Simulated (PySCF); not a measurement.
# CsH at other levels of theory

What do other methods print for CsH?

Computed with PySCF 2.14.0. Level: each script names its method and basis.

4 further runs of the same task are left out: 4 that didn't finish.

## Step 1: The starting structure

CsH: 2 atoms, charge 0, spin multiplicity 1.

Bond lengths: Cs1–H2 2.525 Å.

## Step 2: The run that the others are compared with

File input.py:

```python
from pyscf import gto, dft

mol = gto.M(
    atom='Cs 0 0 0; H 0 0 2.525',
    basis='jorge-tzp-dkh',
    charge=0,
    spin=0,
    verbose=4,
)
mf = dft.RKS(mol, xc='lda,vwn')
mf = mf.sfx2c1e()
mf.kernel()
g = mf.nuc_grad_method()
g.grid_response = True
g.kernel()
mf.dip_moment()
print('orbital energies (hartree):', mf.mo_energy[..., max(0, mol.nelec[1]-3):mol.nelec[0]+3].round(4))
```

Run with:

```sh
$ python input.py
```

Output:

```text
PySCF version 2.14.0

[INPUT] verbose = 4
[INPUT] num. atoms = 2
[INPUT] num. electrons = 56
[INPUT] charge = 0
[INPUT] spin (= nelec alpha-beta = 2S) = 0
[INPUT] symmetry False subgroup None
[INPUT] Mole.unit = angstrom
[INPUT] Symbol           X                Y                Z      unit          X                Y                Z       unit  Magmom
[INPUT]  1 Cs     0.000000000000   0.000000000000   0.000000000000 AA    0.000000000000   0.000000000000   0.000000000000 Bohr   0.0
[INPUT]  2 H      0.000000000000   0.000000000000   2.525000000000 AA    0.000000000000   0.000000000000   4.771558464527 Bohr   0.0

nuclear repulsion = 11.5266323170693
number of shells = 25
number of NR pGTOs = 131
number of NR cGTOs = 65
basis = jorge-tzp-dkh
ecp = {}

******** <class 'pyscf.x2c.sfx2c1e.sfX2C1eRKS'> ********
method = sfX2C1eRKS
initial guess = minao
damping factor = 0
level_shift factor = 0
DIIS = <class 'pyscf.scf.diis.CDIIS'>
diis_start_cycle = 1
diis_space = 8
diis_damp = 0
SCF conv_tol = 1e-09
SCF conv_tol_grad = None
SCF max_cycles = 50
direct_scf = True
direct_scf_tol = 1e-13
XC library pyscf.dft.libxc version 7.0.0
    S. Lehtola, C. Steigemann, M. J.T. Oliveira, and M. A.L. Marques.,  SoftwareX 7, 1–5 (2018)
XC functionals = lda,vwn
    P. A. M. Dirac.,  Math. Proc. Cambridge Philos. Soc. 26, 376 (1930)
    F. Bloch.,  Z. Phys. 57, 545 (1929)
    S. H. Vosko, L. Wilk, and M. Nusair.,  Can. J. Phys. 58, 1200 (1980)
radial grids:
    Treutler-Ahlrichs [JCP 102, 346 (1995); DOI:10.1063/1.469408] (M4) radial grids

becke partition: Becke, JCP 88, 2547 (1988); DOI:10.1063/1.454033
pruning grids: <function nwchem_prune>
grids dens level: 3
symmetrized grids: False
atomic radii adjust function: <function treutler_atomic_radii_adjust>
small_rho_cutoff = 0

******** <class 'pyscf.x2c.sfx2c1e.SpinFreeX2CHelper'> ********
approx = 1e
xuncontract = 1
Set gradient conv threshold to 3.16228e-05
Initial guess from minao.
tot grids = 33520
init E= -7773.54864068553
  HOMO = -0.26225255248468  LUMO = -0.0999734903421361  gap/eV = 4.41584
cycle= 1 E= -7775.53520848615  delta_E= -1.99  |g|= 0.398  |ddm|= 2.99
  HOMO = -0.0460941446051431  LUMO = 0.0201567247156378  gap/eV = 1.80278
cycle= 2 E= -7775.1689394188  delta_E= 0.366  |g|= 0.561  |ddm|= 2.74
  HOMO = -0.186813345725807  LUMO = -0.0452867408480326  gap/eV = 3.85114
cycle= 3 E= -7775.5523985532  delta_E= -0.383  |g|= 0.23  |ddm|= 2.73
  HOMO = -0.139469859903207  LUMO = -0.0457520010982813  gap/eV = 2.55019
cycle= 4 E= -7775.57703591215  delta_E= -0.0246  |g|= 0.0881  |ddm|= 0.474
  HOMO = -0.11345703172018  LUMO = -0.0420484519920516  gap/eV = 1.94313
cycle= 5 E= -7775.58269003848  delta_E= -0.00565  |g|= 0.0267  |ddm|= 0.294
  HOMO = -0.112611074861946  LUMO = -0.0442978825068678  gap/eV = 1.85890
cycle= 6 E= -7775.58295903648  delta_E= -0.000269  |g|= 0.00825  |ddm|= 0.0619
  HOMO = -0.110709048008203  LUMO = -0.0445659369250366  gap/eV = 1.79985
cycle= 7 E= -7775.58301616076  delta_E= -5.71e-05  |g|= 0.00262  |ddm|= 0.0443
  HOMO = -0.111572177209442  LUMO = -0.0449402246359836  gap/eV = 1.81315
cycle= 8 E= -7775.58302083661  delta_E= -4.68e-06  |g|= 0.000759  |ddm|= 0.012
  HOMO = -0.111447418876946  LUMO = -0.0449622230129405  gap/eV = 1.80915
cycle= 9 E= -7775.58302136915  delta_E= -5.33e-07  |g|= 9.04e-05  |ddm|= 0.00277
  HOMO = -0.111432262742114  LUMO = -0.0449614786853716  gap/eV = 1.80876
cycle= 10 E= -7775.58302137595  delta_E= -6.8e-09  |g|= 1.2e-05  |ddm|= 0.000333
  HOMO = -0.11142939593032  LUMO = -0.044960521374247  gap/eV = 1.80871
cycle= 11 E= -7775.58302137608  delta_E= -1.27e-10  |g|= 1.47e-06  |ddm|= 3.85e-05
  HOMO = -0.111428200863712  LUMO = -0.0449601287669568  gap/eV = 1.80869
Extra cycle  E= -7775.58302137607  delta_E= 5.46e-12  |g|= 3.44e-06  |ddm|= 1.74e-05
converged SCF energy = -7775.58302137607

******** <class 'pyscf.grad.rks.Gradients'> for <class 'pyscf.x2c.sfx2c1e.sfX2C1eRKS'> ********
unit = Eh/Bohr
grid_response = True
--------------- sfX2C1eRKS gradients ---------------
         x                y                z
0 Cs    -0.0000000000     0.0000000000    -0.0037805990
1 H     0.0000000000    -0.0000000000     0.0037805990
----------------------------------------------
Dipole moment(X, Y, Z, Debye): -0.00000,  0.00000, -7.41100
orbital energies (hartree): [-0.4928 -0.4859 -0.1114 -0.045   0.023   0.1856]
```

Run time: 4.8 s. Hardware: 1 thread, shared host.

Base result: E(SCF) = -7775.583021 Eh, 11 cycles, μ = 7.41 D, gradient on the second atom 0.0038 Eh/bohr.

The bond length is a typed value, not an optimised one.

## Step 3: Geometry optimisation

Variant 1 changes step after the SCF: gradient → optimize.

Edit input.py of step 2 so:

```diff
@@ -1,2 +1,3 @@
 from pyscf import gto, dft
+from pyscf.geomopt.geometric_solver import optimize
 
@@ -14,4 +15,5 @@
 g.grid_response = True
-g.kernel()
-mf.dip_moment()
+mol_eq = optimize(g.as_scanner(), maxsteps=30)
+print('optimised geometry (angstrom)')
+print(mol_eq.tostring('raw'))
 print('orbital energies (hartree):', mf.mo_energy[..., max(0, mol.nelec[1]-3):mol.nelec[0]+3].round(4))
```

Run with:

```sh
$ python input.py
```

Output:

```text
[... 56 set-up lines left out, the same as in an earlier log ...]
init E= -7773.54864068553
  HOMO = -0.26225255248468  LUMO = -0.0999734903421361  gap/eV = 4.41584
cycle= 1 E= -7775.53520848615  delta_E= -1.99  |g|= 0.398  |ddm|= 2.99
  HOMO = -0.0460941446051431  LUMO = 0.0201567247156378  gap/eV = 1.80278
cycle= 2 E= -7775.1689394188  delta_E= 0.366  |g|= 0.561  |ddm|= 2.74
  HOMO = -0.186813345725807  LUMO = -0.0452867408480326  gap/eV = 3.85114
cycle= 3 E= -7775.5523985532  delta_E= -0.383  |g|= 0.23  |ddm|= 2.73
  HOMO = -0.139469859903207  LUMO = -0.0457520010982813  gap/eV = 2.55019
cycle= 4 E= -7775.57703591215  delta_E= -0.0246  |g|= 0.0881  |ddm|= 0.474
  HOMO = -0.11345703172018  LUMO = -0.0420484519920516  gap/eV = 1.94313
cycle= 5 E= -7775.58269003848  delta_E= -0.00565  |g|= 0.0267  |ddm|= 0.294
  HOMO = -0.112611074861946  LUMO = -0.0442978825068678  gap/eV = 1.85890
cycle= 6 E= -7775.58295903648  delta_E= -0.000269  |g|= 0.00825  |ddm|= 0.0619
  HOMO = -0.110709048008203  LUMO = -0.0445659369250366  gap/eV = 1.79985
cycle= 7 E= -7775.58301616076  delta_E= -5.71e-05  |g|= 0.00262  |ddm|= 0.0443
  HOMO = -0.111572177209442  LUMO = -0.0449402246359836  gap/eV = 1.81315
cycle= 8 E= -7775.58302083661  delta_E= -4.68e-06  |g|= 0.000759  |ddm|= 0.012
  HOMO = -0.111447418876946  LUMO = -0.0449622230129405  gap/eV = 1.80915
cycle= 9 E= -7775.58302136915  delta_E= -5.33e-07  |g|= 9.04e-05  |ddm|= 0.00277
  HOMO = -0.111432262742114  LUMO = -0.0449614786853716  gap/eV = 1.80876
cycle= 10 E= -7775.58302137595  delta_E= -6.8e-09  |g|= 1.2e-05  |ddm|= 0.000333
  HOMO = -0.11142939593032  LUMO = -0.044960521374247  gap/eV = 1.80871
cycle= 11 E= -7775.58302137608  delta_E= -1.27e-10  |g|= 1.47e-06  |ddm|= 3.85e-05
  HOMO = -0.111428200863712  LUMO = -0.0449601287669568  gap/eV = 1.80869
Extra cycle  E= -7775.58302137607  delta_E= 5.46e-12  |g|= 3.44e-06  |ddm|= 1.74e-05
converged SCF energy = -7775.58302137607
Create scanner for <class 'pyscf.grad.rks.Gradients'>
Create scanner for <class 'pyscf.x2c.sfx2c1e.sfX2C1eRKS'>
input.py

Current date and time:

#|     Arguments passed to driver run_optimizer():      |#
logIni                    <dir>
maxiter                   30
----------------------------------------------------------
Custom engine selected.
Bonds will be generated from interatomic distances less than 1.20 times sum of covalent radii
6 internal coordinates being used (instead of 6 Cartesians)
Internal coordinate system (atoms numbered from 1):
Distance 1-2
Translation-X 1-2
Translation-Y 1-2
Translation-Z 1-2
Rotation-A 1-2
Rotation-B 1-2
Rotation-C 1-2
> ===== Optimization Info: ====
> Job type: Energy minimization
> Maximum number of optimization cycles: 30
> Initial / maximum trust radius (Angstrom): 0.100 / 0.300
> Convergence Criteria:
> Will converge when all 5 criteria are reached:
>  |Delta-E| < 1.00e-06
>  RMS-Grad  < 3.00e-04
>  Max-Grad  < 4.50e-04
>  RMS-Disp  < 1.20e-03
>  Max-Disp  < 1.80e-03
> === End Optimization Info ===

Geometry optimization cycle 1
Cartesian coordinates (Angstrom)
 Atom        New coordinates             dX        dY        dZ
  Cs   0.000000   0.000000   0.000000    0.000000  0.000000  0.000000
   H   0.000000   0.000000   2.525000    0.000000  0.000000  0.000000

WARN: Mole.unit (angstrom) is changed to Bohr

New geometry
   1 Cs     0.000000000000   0.000000000000   0.000000000000 AA    0.000000000000   0.000000000000   0.000000000000 Bohr
   2 H      0.000000000000   0.000000000000   2.525000000000 AA    0.000000000000   0.000000000000   4.771558464527 Bohr

******** <class 'pyscf.scf.hf.sfX2C1eRKS_Scanner'> ********
method = sfX2C1eRKS_Scanner
initial guess = minao
damping factor = 0
level_shift factor = 0
DIIS = <class 'pyscf.scf.diis.CDIIS'>
diis_start_cycle = 1
diis_space = 8
diis_damp = 0
SCF conv_tol = 1e-09
SCF conv_tol_grad = None
SCF max_cycles = 50
direct_scf = True
direct_scf_tol = 1e-13
XC library pyscf.dft.libxc version 7.0.0
    S. Lehtola, C. Steigemann, M. J.T. Oliveira, and M. A.L. Marques.,  SoftwareX 7, 1–5 (2018)
XC functionals = lda,vwn
    P. A. M. Dirac.,  Math. Proc. Cambridge Philos. Soc. 26, 376 (1930)
    F. Bloch.,  Z. Phys. 57, 545 (1929)
    S. H. Vosko, L. Wilk, and M. Nusair.,  Can. J. Phys. 58, 1200 (1980)
radial grids:
    Treutler-Ahlrichs [JCP 102, 346 (1995); DOI:10.1063/1.469408] (M4) radial grids

becke partition: Becke, JCP 88, 2547 (1988); DOI:10.1063/1.454033
pruning grids: <function nwchem_prune>
grids dens level: 3
symmetrized grids: False
atomic radii adjust function: <function treutler_atomic_radii_adjust>
small_rho_cutoff = 0

******** <class 'pyscf.x2c.sfx2c1e.SpinFreeX2CHelper'> ********
approx = 1e
xuncontract = 1
Set gradient conv threshold to 3.16228e-05
tot grids = 33520
init E= -7775.58302137607
  HOMO = -0.111430690805419  LUMO = -0.0449606856280833  gap/eV = 1.80874
cycle= 1 E= -7775.58302137601  delta_E= 5.64e-11  |g|= 8.18e-06  |ddm|= 4.03e-05
  HOMO = -0.111424874523355  LUMO = -0.0449593888622117  gap/eV = 1.80862
Extra cycle  E= -7775.58302137579  delta_E= 2.24e-10  |g|= 1.93e-05  |ddm|= 9.41e-05
converged SCF energy = -7775.58302137579

******** <class 'pyscf.grad.rhf.Gradients_Scanner'> for <class 'pyscf.scf.hf.sfX2C1eRKS_Scanner'> ********
unit = Eh/Bohr
grid_response = True
--------------- sfX2C1eRKS_Scanner gradients ---------------
         x                y                z
0 Cs    -0.0000000000     0.0000000000    -0.0037800778
1 H     0.0000000000    -0.0000000000     0.0037800778
----------------------------------------------
cycle 1: E = -7775.58302138  dE = -7775.58  norm(grad) = 0.00534584
Step    0 : Gradient = 3.780e-03/3.780e-03 (rms/max) Energy = -7775.5830213758
Hessian Eigenvalues: 2.49477e-02 5.00000e-02 5.00000e-02 ... 5.00000e-02 5.00000e-02 5.00000e-02

Geometry optimization cycle 2
Cartesian coordinates (Angstrom)
 Atom        New coordinates             dX        dY        dZ
  Cs   0.000000  -0.000000   0.040091    0.000000 -0.000000  0.040091
   H  -0.000000   0.000000   2.484909   -0.000000  0.000000 -0.040091
New geometry
   1 Cs     0.000000000032  -0.000000000047   0.040090566133 AA    0.000000000061  -0.000000000090   0.075760190171 Bohr
   2 H     -0.000000000032   0.000000000047   2.484909433867 AA   -0.000000000061   0.000000000090   4.695798274356 Bohr

******** <class 'pyscf.scf.hf.sfX2C1eRKS_Scanner'> ********
method = sfX2C1eRKS_Scanner
initial guess = minao
damping factor = 0
level_shift factor = 0
DIIS = <class 'pyscf.scf.diis.CDIIS'>
diis_start_cycle = 1
diis_space = 8
diis_damp = 0
SCF conv_tol = 1e-09
SCF conv_tol_grad = None
SCF max_cycles = 50
direct_scf = True
direct_scf_tol = 1e-13
XC library pyscf.dft.libxc version 7.0.0
    S. Lehtola, C. Steigemann, M. J.T. Oliveira, and M. A.L. Marques.,  SoftwareX 7, 1–5 (2018)
XC functionals = lda,vwn
    P. A. M. Dirac.,  Math. Proc. Cambridge Philos. Soc. 26, 376 (1930)
    F. Bloch.,  Z. Phys. 57, 545 (1929)
    S. H. Vosko, L. Wilk, and M. Nusair.,  Can. J. Phys. 58, 1200 (1980)
radial grids:
    Treutler-Ahlrichs [JCP 102, 346 (1995); DOI:10.1063/1.469408] (M4) radial grids

becke partition: Becke, JCP 88, 2547 (1988); DOI:10.1063/1.454033
pruning grids: <function nwchem_prune>
grids dens level: 3
symmetrized grids: False
atomic radii adjust function: <function treutler_atomic_radii_adjust>
small_rho_cutoff = 0

******** <class 'pyscf.x2c.sfx2c1e.SpinFreeX2CHelper'> ********
approx = 1e
xuncontract = 1
Set gradient conv threshold to 3.16228e-05
tot grids = 33520
init E= -7775.58506332345
  HOMO = -0.113971242667361  LUMO = -0.0447974615471596  gap/eV = 1.88231
cycle= 1 E= -7775.58318236503  delta_E= 0.00188  |g|= 0.00865  |ddm|= 0.0841
  HOMO = -0.107493491435101  LUMO = -0.0425003778233419  gap/eV = 1.76855
cycle= 2 E= -7775.58299336605  delta_E= 0.000189  |g|= 0.017  |ddm|= 0.0882
  HOMO = -0.111677433575188  LUMO = -0.043575586589629  gap/eV = 1.85315
cycle= 3 E= -7775.58323765461  delta_E= -0.000244  |g|= 0.00316  |ddm|= 0.0666
  HOMO = -0.111502963468819  LUMO = -0.0436217752603492  gap/eV = 1.84714
cycle= 4 E= -7775.58324102381  delta_E= -3.37e-06  |g|= 0.000229  |ddm|= 0.00635
  HOMO = -0.111464363683479  LUMO = -0.0436238246510525  gap/eV = 1.84604
cycle= 5 E= -7775.5832410619  delta_E= -3.81e-08  |g|= 6.28e-05  |ddm|= 0.0011
  HOMO = -0.111464495411274  LUMO = -0.0436242082250122  gap/eV = 1.84603
cycle= 6 E= -7775.58324106267  delta_E= -7.76e-10  |g|= 2.68e-06  |ddm|= 0.000185
  HOMO = -0.111464161378803  LUMO = -0.0436249653708605  gap/eV = 1.84600
Extra cycle  E= -7775.58324106266  delta_E= 1.27e-11  |g|= 3.12e-06  |ddm|= 1.86e-05
converged SCF energy = -7775.58324106266

******** <class 'pyscf.grad.rhf.Gradients_Scanner'> for <class 'pyscf.scf.hf.sfX2C1eRKS_Scanner'> ********
unit = Eh/Bohr
grid_response = True
--------------- sfX2C1eRKS_Scanner gradients ---------------
         x                y                z
0 Cs    -0.0000000000    -0.0000000000     0.0010724184
1 H     0.0000000000     0.0000000000    -0.0010724184
----------------------------------------------
cycle 2: E = -7775.58324106  dE = -0.000219687  norm(grad) = 0.00151663
Step    1 : Displace = 4.009e-02/4.009e-02 (rms/max) Trust = 1.000e-01 (=) Grad = 1.072e-03/1.072e-03 (rms/max) E (change) = -7775.5832410627 (-2.197e-04) Quality = 0.767
Hessian Eigenvalues: 3.20254e-02 5.00000e-02 5.00000e-02 ... 5.00000e-02 5.00000e-02 5.00000e-02

Geometry optimization cycle 3
Cartesian coordinates (Angstrom)
 Atom        New coordinates             dX        dY        dZ
  Cs   0.000000  -0.000000   0.031230    0.000000  0.000000 -0.008860
   H  -0.000000   0.000000   2.493770   -0.000000 -0.000000  0.008860
New geometry
   1 Cs     0.000000000048  -0.000000000041   0.031230412352 AA    0.000000000091  -0.000000000077   0.059016926102 Bohr
   2 H     -0.000000000048   0.000000000041   2.493769587648 AA   -0.000000000091   0.000000000077   4.712541538425 Bohr

******** <class 'pyscf.scf.hf.sfX2C1eRKS_Scanner'> ********
method = sfX2C1eRKS_Scanner
initial guess = minao
damping factor = 0
level_shift factor = 0
DIIS = <class 'pyscf.scf.diis.CDIIS'>
diis_start_cycle = 1
diis_space = 8
diis_damp = 0
SCF conv_tol = 1e-09
SCF conv_tol_grad = None
SCF max_cycles = 50
direct_scf = True
direct_scf_tol = 1e-13
XC library pyscf.dft.libxc version 7.0.0
    S. Lehtola, C. Steigemann, M. J.T. Oliveira, and M. A.L. Marques.,  SoftwareX 7, 1–5 (2018)
XC functionals = lda,vwn
    P. A. M. Dirac.,  Math. Proc. Cambridge Philos. Soc. 26, 376 (1930)
    F. Bloch.,  Z. Phys. 57, 545 (1929)
    S. H. Vosko, L. Wilk, and M. Nusair.,  Can. J. Phys. 58, 1200 (1980)
radial grids:
    Treutler-Ahlrichs [JCP 102, 346 (1995); DOI:10.1063/1.469408] (M4) radial grids

becke partition: Becke, JCP 88, 2547 (1988); DOI:10.1063/1.454033
pruning grids: <function nwchem_prune>
grids dens level: 3
symmetrized grids: False
atomic radii adjust function: <function treutler_atomic_radii_adjust>
small_rho_cutoff = 0

******** <class 'pyscf.x2c.sfx2c1e.SpinFreeX2CHelper'> ********
approx = 1e
xuncontract = 1
Set gradient conv threshold to 3.16228e-05
tot grids = 33520
init E= -7775.58308307146
  HOMO = -0.110770305579338  LUMO = -0.0435728677554241  gap/eV = 1.82854
cycle= 1 E= -7775.58325307566  delta_E= -0.00017  |g|= 0.00222  |ddm|= 0.0197
  HOMO = -0.112564184753572  LUMO = -0.0442078312597385  gap/eV = 1.86007
cycle= 2 E= -7775.58324014739  delta_E= 1.29e-05  |g|= 0.00449  |ddm|= 0.0231
  HOMO = -0.11145915092483  LUMO = -0.0439369068302229  gap/eV = 1.83737
cycle= 3 E= -7775.58325704669  delta_E= -1.69e-05  |g|= 0.000638  |ddm|= 0.0167
  HOMO = -0.111466268483605  LUMO = -0.0439173539574167  gap/eV = 1.83810
cycle= 4 E= -7775.58325716088  delta_E= -1.14e-07  |g|= 3.55e-05  |ddm|= 0.00128
  HOMO = -0.111467749497901  LUMO = -0.0439152230117372  gap/eV = 1.83820
cycle= 5 E= -7775.58325716138  delta_E= -4.98e-10  |g|= 1.49e-05  |ddm|= 0.000178
  HOMO = -0.111466470109659  LUMO = -0.0439150652093807  gap/eV = 1.83817
Extra cycle  E= -7775.58325716139  delta_E= -7.28e-12  |g|= 1.29e-05  |ddm|= 8.59e-05
converged SCF energy = -7775.58325716139

******** <class 'pyscf.grad.rhf.Gradients_Scanner'> for <class 'pyscf.scf.hf.sfX2C1eRKS_Scanner'> ********
unit = Eh/Bohr
grid_response = True
--------------- sfX2C1eRKS_Scanner gradients ---------------
         x                y                z
0 Cs     0.0000000000    -0.0000000000    -0.0001004430
1 H    -0.0000000000     0.0000000000     0.0001004430
----------------------------------------------
cycle 3: E = -7775.58325716  dE = -1.60987e-05  norm(grad) = 0.000142048
Step    2 : Displace = 8.860e-03/8.860e-03 (rms/max) Trust = 1.414e-01 (+) Grad = 1.004e-04/1.004e-04 (rms/max) E (change) = -7775.5832571614 (-1.610e-05) Quality = 0.897
Hessian Eigenvalues: 3.50249e-02 5.00000e-02 5.00000e-02 ... 5.00000e-02 5.00000e-02 5.00000e-02

Geometry optimization cycle 4
Cartesian coordinates (Angstrom)
 Atom        New coordinates             dX        dY        dZ
  Cs   0.000000  -0.000000   0.031989   -0.000000  0.000000  0.000759
   H  -0.000000   0.000000   2.493011    0.000000 -0.000000 -0.000759
New geometry
   1 Cs     0.000000000037  -0.000000000019   0.031989189507 AA    0.000000000070  -0.000000000036   0.060450807115 Bohr
   2 H     -0.000000000037   0.000000000019   2.493010810494 AA   -0.000000000070   0.000000000036   4.711107657413 Bohr

******** <class 'pyscf.scf.hf.sfX2C1eRKS_Scanner'> ********
method = sfX2C1eRKS_Scanner
initial guess = minao
damping factor = 0
level_shift factor = 0
DIIS = <class 'pyscf.scf.diis.CDIIS'>
diis_start_cycle = 1
diis_space = 8
diis_damp = 0
SCF conv_tol = 1e-09
SCF conv_tol_grad = None
SCF max_cycles = 50
direct_scf = True
direct_scf_tol = 1e-13
XC library pyscf.dft.libxc version 7.0.0
    S. Lehtola, C. Steigemann, M. J.T. Oliveira, and M. A.L. Marques.,  SoftwareX 7, 1–5 (2018)
XC functionals = lda,vwn
    P. A. M. Dirac.,  Math. Proc. Cambridge Philos. Soc. 26, 376 (1930)
    F. Bloch.,  Z. Phys. 57, 545 (1929)
    S. H. Vosko, L. Wilk, and M. Nusair.,  Can. J. Phys. 58, 1200 (1980)
radial grids:
    Treutler-Ahlrichs [JCP 102, 346 (1995); DOI:10.1063/1.469408] (M4) radial grids

becke partition: Becke, JCP 88, 2547 (1988); DOI:10.1063/1.454033
pruning grids: <function nwchem_prune>
grids dens level: 3
symmetrized grids: False
atomic radii adjust function: <function treutler_atomic_radii_adjust>
small_rho_cutoff = 0

******** <class 'pyscf.x2c.sfx2c1e.SpinFreeX2CHelper'> ********
approx = 1e
xuncontract = 1
Set gradient conv threshold to 3.16228e-05
tot grids = 33520
init E= -7775.58327654999
  HOMO = -0.11152647064384  LUMO = -0.0439182814180379  gap/eV = 1.83971
cycle= 1 E= -7775.58325727862  delta_E= 1.93e-05  |g|= 0.000192  |ddm|= 0.00167
  HOMO = -0.111372649693475  LUMO = -0.0438648736158749  gap/eV = 1.83698
cycle= 2 E= -7775.5832571781  delta_E= 1.01e-07  |g|= 0.000394  |ddm|= 0.00204
  HOMO = -0.111468323941368  LUMO = -0.0438884312507155  gap/eV = 1.83894
cycle= 3 E= -7775.58325730868  delta_E= -1.31e-07  |g|= 5.6e-05  |ddm|= 0.00147
  HOMO = -0.111467658546926  LUMO = -0.0438900528430017  gap/eV = 1.83888
cycle= 4 E= -7775.58325730958  delta_E= -8.99e-10  |g|= 3.31e-06  |ddm|= 0.000106
  HOMO = -0.111466426465123  LUMO = -0.0438900365903465  gap/eV = 1.83885
Extra cycle  E= -7775.58325730956  delta_E= 1.91e-11  |g|= 4.96e-06  |ddm|= 3.16e-05
converged SCF energy = -7775.58325730956

******** <class 'pyscf.grad.rhf.Gradients_Scanner'> for <class 'pyscf.scf.hf.sfX2C1eRKS_Scanner'> ********
unit = Eh/Bohr
grid_response = True
--------------- sfX2C1eRKS_Scanner gradients ---------------
         x                y                z
0 Cs     0.0000000000    -0.0000000000    -0.0000024443
1 H    -0.0000000000     0.0000000000     0.0000024443
----------------------------------------------
cycle 4: E = -7775.58325731  dE = -1.48177e-07  norm(grad) = 3.45682e-06
Step    3 : Displace = 7.588e-04/7.588e-04 (rms/max) Trust = 2.000e-01 (+) Grad = 2.444e-06/2.444e-06 (rms/max) E (change) = -7775.5832573096 (-1.482e-07) Quality = 1.029
Hessian Eigenvalues: 3.50249e-02 5.00000e-02 5.00000e-02 ... 5.00000e-02 5.00000e-02 5.00000e-02
Converged! =D

    #| If this code has benefited your research, please support us by citing: |#
    #| Wang, L.-P.; Song, C.C. (2016) "Geometry optimization made simple with |#
    #| translation and rotation coordinates", J. Chem, Phys. 144, 214108.     |#
    #|                                     |#
optimised geometry (angstrom)
Cs          0.00000000       -0.00000000        0.03198919
H          -0.00000000        0.00000000        2.49301081
orbital energies (hartree): [-0.4928 -0.4859 -0.1114 -0.045   0.023   0.1856]
```

Wall time 16 s (1 thread, shared host).


Along the way:

```
step  energy from step 1 (hartree)
   1                      0.000000
   2                     -0.000220
   3                     -0.000236
   4                     -0.000236
```

The bond:

```
  bond  before (Å)  after (Å)  change (Å)
Cs1–H2       2.525      2.461      -0.064
```

(Continued in part 2 of 2.)
